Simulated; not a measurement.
**LiRe3 and its elements: formation energy from the elements in Python**

Is LiRe3 stable against its elements? The task is a formation energy from the elements, for LiRe3 and its elements.

Program: the Python package of the program. Level of theory: DFT with a functional composed in the script, plane waves, PAW. These are calculated values, not measurements.

### Step 1. The structure

LiRe3 Fm-3m: It takes space group Fm-3m (No. 225, cubic). The conventional cell has a = 6.106 Å, b = 6.106 Å, c = 6.106 Å, α = 90.00°, β = 90.00°, γ = 90.00°. Around Li (site symmetry m-3m) lie 8 Re at 2.64 Å. Re (site symmetry -43m) is surrounded by 4 Li at 2.64 Å and 4 Re at 2.64 Å. Re (site symmetry m-3m) has 8 Re at 2.64 Å as nearest neighbours.

Li Im-3m: It takes space group Im-3m (No. 229, cubic). Conventional cell: a = 3.509 Å, b = 3.509 Å, c = 3.509 Å, α = 90.00°, β = 90.00°, γ = 90.00°. Li (site symmetry m-3m) has 8 Li at 3.04 Å as nearest neighbours.

Re P6_3/mmc: The structure is hexagonal, space group P6_3/mmc (No. 194). Conventional cell: a = 2.761 Å, b = 2.761 Å, c = 4.458 Å, α = 90.00°, β = 90.00°, γ = 120.00°. Re (site symmetry -6m2) has 12 Re at 2.74 to 2.76 Å as nearest neighbours.

The script reads lire3_lire3.cif:

```cif
data_LiRe3
_cell_length_a 4.317426
_cell_length_b 4.317426
_cell_length_c 4.317426
_cell_angle_alpha 60.00000
_cell_angle_beta 60.00000
_cell_angle_gamma 60.00000
_symmetry_space_group_name_H-M 'P 1'
_symmetry_Int_Tables_number 1
loop_
_symmetry_equiv_pos_as_xyz
'x, y, z'
loop_
_atom_site_label
_atom_site_type_symbol
_atom_site_fract_x
_atom_site_fract_y
_atom_site_fract_z
Li1 Li    0.000000    0.000000    0.000000
Re2 Re    0.750000    0.750000    0.750000
Re3 Re    0.250000    0.250000    0.250000
Re4 Re    0.500000    0.500000    0.500000
```

lire3_li.cif, read by the script:

```cif
data_Li
_cell_length_a 3.039143
_cell_length_b 3.039143
_cell_length_c 3.039143
_cell_angle_alpha 109.47122
_cell_angle_beta 109.47122
_cell_angle_gamma 109.47122
_symmetry_space_group_name_H-M 'P 1'
_symmetry_Int_Tables_number 1
loop_
_symmetry_equiv_pos_as_xyz
'x, y, z'
loop_
_atom_site_label
_atom_site_type_symbol
_atom_site_fract_x
_atom_site_fract_y
_atom_site_fract_z
Li1 Li    0.000000    0.000000    0.000000
```

The script reads lire3_re.cif:

```cif
data_Re
_cell_length_a 2.760800
_cell_length_b 2.760800
_cell_length_c 4.458200
_cell_angle_alpha 90.00000
_cell_angle_beta 90.00000
_cell_angle_gamma 120.00000
_symmetry_space_group_name_H-M 'P 1'
_symmetry_Int_Tables_number 1
loop_
_symmetry_equiv_pos_as_xyz
'x, y, z'
loop_
_atom_site_label
_atom_site_type_symbol
_atom_site_fract_x
_atom_site_fract_y
_atom_site_fract_z
Re1 Re    0.333333    0.666667    0.250000
Re2 Re    0.666667    0.333333    0.750000
```

### Step 2. The script

Contents of formation_lire3.py:

```python
"""Heat of formation of LiRe3 at zero temperature, after relaxing cells and atoms."""

from collections import Counter

import dft as az
from ase.io import read
import numpy as np


def run_phase(name, crystal):
    calc = (
        crystal.calculation()
        .basis(470)
        .functional(exchange="pbesol", correlation="pbe")
        .mixing("broyden")
        .kpoints(spacing=0.3)
        .occupations("fermi_dirac", width=0.1)
        .stress()
    )
    calc = calc.relax(force_tolerance=0.03, cell=True)
    return calc.run(threads=1)


def counts(outcome):
    return Counter(site.symbol for site in outcome.lattice.sites)

def formation_energy(outcome, mu):
    n = counts(outcome)
    return (outcome.report["energy_sigma0_ev"] - sum(k * mu[element] for element, k in n.items())) / sum(n.values())


def volume_per_atom(outcome):
    return abs(np.linalg.det(outcome.lattice.cell_ang)) / len(outcome.lattice.sites)

phases = {}
atoms = read("lire3_lire3.cif")
lire3 = az.Crystal.from_ase(atoms)
phases["LiRe3"] = lire3
atoms = read("lire3_li.cif")
li = az.Crystal.from_ase(atoms)
phases["Li"] = li
atoms = read("lire3_re.cif")
re = az.Crystal.from_ase(atoms)
phases["Re"] = re

done = {}
for name, crystal in phases.items():
    done[name] = run_phase(name, crystal)
    print(f"{name}: {done[name].report['energy_sigma0_ev']:.4f} eV, {len(done[name].lattice.sites)} atoms")

# chemical potentials of the elements at zero temperature
references = {"Li": "Li", "Re": "Re"}
mu = {element: done[name].report["energy_sigma0_ev"] / len(done[name].lattice.sites) for element, name in references.items()}

target = done["LiRe3"]
heat = formation_energy(target, mu)
n = counts(target)
print("cell content:", dict(n), " volume", round(volume_per_atom(target), 3), "A^3/atom")
print("formation energy", round(heat, 4), "eV/atom,", round(heat * sum(n.values()), 4), "eV per cell")
print("bound against the elements" if heat < 0 else "unbound against the elements")
```

### Step 3. What the engine is handed

The engine receives this input (first run):

```yaml
crystal:
  lattice:
    - [4.317426, 0.0, 0.0]
    - [2.1587130000000005, 3.7390005949594336, 0.0]
    - [2.1587130000000005, 1.2463335316531448, 3.5251635674084683]
  atoms:
    - { symbol: Li, position: [0.0, 0.0, 0.0] }
    - { symbol: Re, position: [0.7500000000000001, 0.75, 0.75] }
    - { symbol: Re, position: [0.25000000000000006, 0.25, 0.24999999999999997] }
    - { symbol: Re, position: [0.5000000000000001, 0.5, 0.49999999999999994] }
basis:
  ecutwfc: 470.0
kpoints:
  mp_grid:
    kspacing: 0.3
hamiltonian:
  xc:
    exchange: pbesol
    correlation: pbe
scf:
  mixing:
    algorithm: broyden
  occupations:
    method: fermi_dirac
    width: 0.1
relax:
  f_tol: 0.03
  cell: {}
output:
  stress: true
```

### Step 4. Running it

The run is started by

```console
> python formation_lire3.py
```

Standard output:

```text
LiRe3: -32369.1202 eV, 4 atoms
Li: -202.6560 eV, 1 atoms
DeckWarning: the atoms were moved onto the symmetric positions of the space group found under crystal.symmetry.tolerance 1.0e-5 (fractional; no operation is sought that the atoms, as they stand in a round, miss by more than twice it, and no atom is moved by as much as it), and the run uses the moved positions. Before a round's move an operation carried an atom to 2.76e-6 Å from where it should land, the largest such distance. Atom 0 (counting from 0) moved farthest, by 1.59e-6 Å; the longest move in fractions of the cell, of whichever atom, is 0.04 of the tolerance, in 1 round. To run the atoms as typed, lower crystal.symmetry.tolerance until the operations that they miss are no longer [...]
Re: -21445.0816 eV, 2 atoms
cell content: {<Element.LI: 'Li'>: 1, <Element.RE: 'Re'>: 3}  volume 13.606 A^3/atom
formation energy 0.2895 eV/atom, 1.1582 eV per cell
unbound against the elements
```

(Warnings from the package without file and line, shortened.)

Run time: 20 s. Hardware: 1 thread of Arm Neoverse V1, shared host; peak memory 0.47 GiB.

### Step 5. What changed from run to run

The engine's inputs for the other runs:

Run 2, against run 1:

```diff
@@ -3,3 +3,3 @@
-    - [4.317426, 0.0, 0.0]
-    - [2.1587130000000005, 3.7390005949594336, 0.0]
-    - [2.1587130000000005, 1.2463335316531448, 3.5251635674084683]
+    - [3.039143, 0.0, 0.0]
+    - [-1.013047634936124, 2.8653315102792773, 0.0]
+    - [-1.013047634936124, -1.4326656878289936, 2.481449917027705]
@@ -8,3 +7,0 @@
-    - { symbol: Re, position: [0.7500000000000001, 0.75, 0.75] }
-    - { symbol: Re, position: [0.25000000000000006, 0.25, 0.24999999999999997] }
-    - { symbol: Re, position: [0.5000000000000001, 0.5, 0.49999999999999994] }
```

Run 3, against run 1:

```diff
@@ -3,3 +3,3 @@
-    - [4.317426, 0.0, 0.0]
-    - [2.1587130000000005, 3.7390005949594336, 0.0]
-    - [2.1587130000000005, 1.2463335316531448, 3.5251635674084683]
+    - [2.7608, 0.0, 0.0]
+    - [-1.3803999999999994, 2.3909229347680787, 0.0]
+    - [0.0, 0.0, 4.4582]
@@ -7,4 +7,2 @@
-    - { symbol: Li, position: [0.0, 0.0, 0.0] }
-    - { symbol: Re, position: [0.7500000000000001, 0.75, 0.75] }
-    - { symbol: Re, position: [0.25000000000000006, 0.25, 0.24999999999999997] }
-    - { symbol: Re, position: [0.5000000000000001, 0.5, 0.49999999999999994] }
+    - { symbol: Re, position: [0.333333, 0.666667, 0.25] }
+    - { symbol: Re, position: [0.666667, 0.333333, 0.75] }
```

Lines on the test bed's own set-up are left out of the output.

### Step 6. The runs side by side

From the records of these 3 runs:

```csv
run,system,space group at the end,energy (eV/atom),from the elements (meV/atom),final volume (Å³/atom),pressure (GPa),SCF cycles in all,CPU time (s)
1,LiRe3 (4 atoms),Fm-3m,-8092.2800,289.5,13.61,-0.01,38,11
2,Li (1 atom),Im-3m,-202.6560,0.0,20.42,0.03,14,1.5
3,Re (2 atoms),P6_3/mmc,-10722.5408,0.0,14.47,0.01,24,5.7
```

Energies are extrapolated to zero smearing width, as in the script. Totals carry meaning only in balanced differences at one level of theory.

### Step 7. Path of the relaxation of run 1

Relaxation path:

| step | energy from step 1 (eV/cell) | largest force component (eV/Å) | pressure (GPa) | volume (Å³) |
| --- | --- | --- | --- | --- |
| 1 | 0.0000 | 0.0000 | -11.76 | 56.91 |
| 2 | 0.3287 | 0.0000 | 31.62 | 49.74 |
| 3 | -0.0940 | 0.0000 | -1.81 | 54.77 |
| 4 | -0.0961 | 0.0000 | 0.14 | 54.40 |
| 5 | -0.0961 | 0.0000 | 0.00 | 54.42 |
| 6 | -0.0950 | 0.0000 | -0.01 | 54.42 |

Step 1 is the start. Step 6 repeats the geometry before it on a plane-wave basis chosen anew for that cell, so its energy need not be comparable with the rows above. Step 2 was tried and not accepted.

Lengths and angles in the start's conventional setting:

|  | before | after | change |
| --- | --- | --- | --- |
| a (Å) | 6.106 | 6.016 | -1.5 % |
| b (Å) | 6.106 | 6.016 | -1.5 % |
| c (Å) | 6.106 | 6.016 | -1.5 % |
| volume (Å³/atom) | 14.23 | 13.61 | -4.4 % |
| shortest distance (Å) | 2.644 | 2.605 | -1.5 % |
| space group (0.01 Å) | Fm-3m | Fm-3m | same |

Forces and stress were held to the start's 48 operations: a distortion of lower symmetry was not tested.

### Step 8. Path of the relaxation of run 2

The steps of the relaxation:

```csv
step,E - E(step 1) (eV/cell),largest force component (eV/Å),pressure (GPa),volume (Å³)
1,0.0000,0.0000,-0.67,21.61
2,-0.0017,0.0000,-0.40,21.12
3,-0.0025,0.0000,0.03,20.42
4,-0.0025,0.0000,0.03,20.42
```

Step 1 is the start. Step 4 repeats the geometry before it on a plane-wave basis chosen anew for that cell, so its energy need not be comparable with the rows above.

Lengths and angles in the start's conventional setting:

|  | before | after | change |
| --- | --- | --- | --- |
| a (Å) | 3.509 | 3.444 | -1.9 % |
| b (Å) | 3.509 | 3.444 | -1.9 % |
| c (Å) | 3.509 | 3.444 | -1.9 % |
| volume (Å³/atom) | 21.61 | 20.42 | -5.5 % |
| shortest distance (Å) | 3.039 | 2.982 | -1.9 % |
| space group (0.01 Å) | Im-3m | Im-3m | same |

The run keeps the 48 symmetry operations of the start, so it could not have lowered the symmetry.

### Step 9. What came out

| quantity | value |
| --- | --- |
| runs compared | 3 |
| energy of LiRe3 (run 1) from the elements | 290 meV/atom |

No cell tried lies below the elements: the best, LiRe3, is 290 meV/atom above them. Temperature and entropy of mixing are left out. In run 1, over 3 moves the cell shrank by 4.4 % in volume, and the space group stayed Fm-3m. In run 2, the volume shrank by 5.5 % over 2 moves, and the space group stayed Im-3m. For the metals among these cells the mesh is coarse, so their volumes and pressures are rough. Spin-orbit coupling, which matters for elements this heavy, is left out. The compound is the structure given, not necessarily its lowest; energies are at zero temperature, with no correction for gases. A semilocal functional's error on such energies is often 0.05 to 0.1 eV an atom, and 0.1 to 0.3 eV against gases such as O2 or F2. Whether this is the phase that is stable at ambient conditions was not tested.
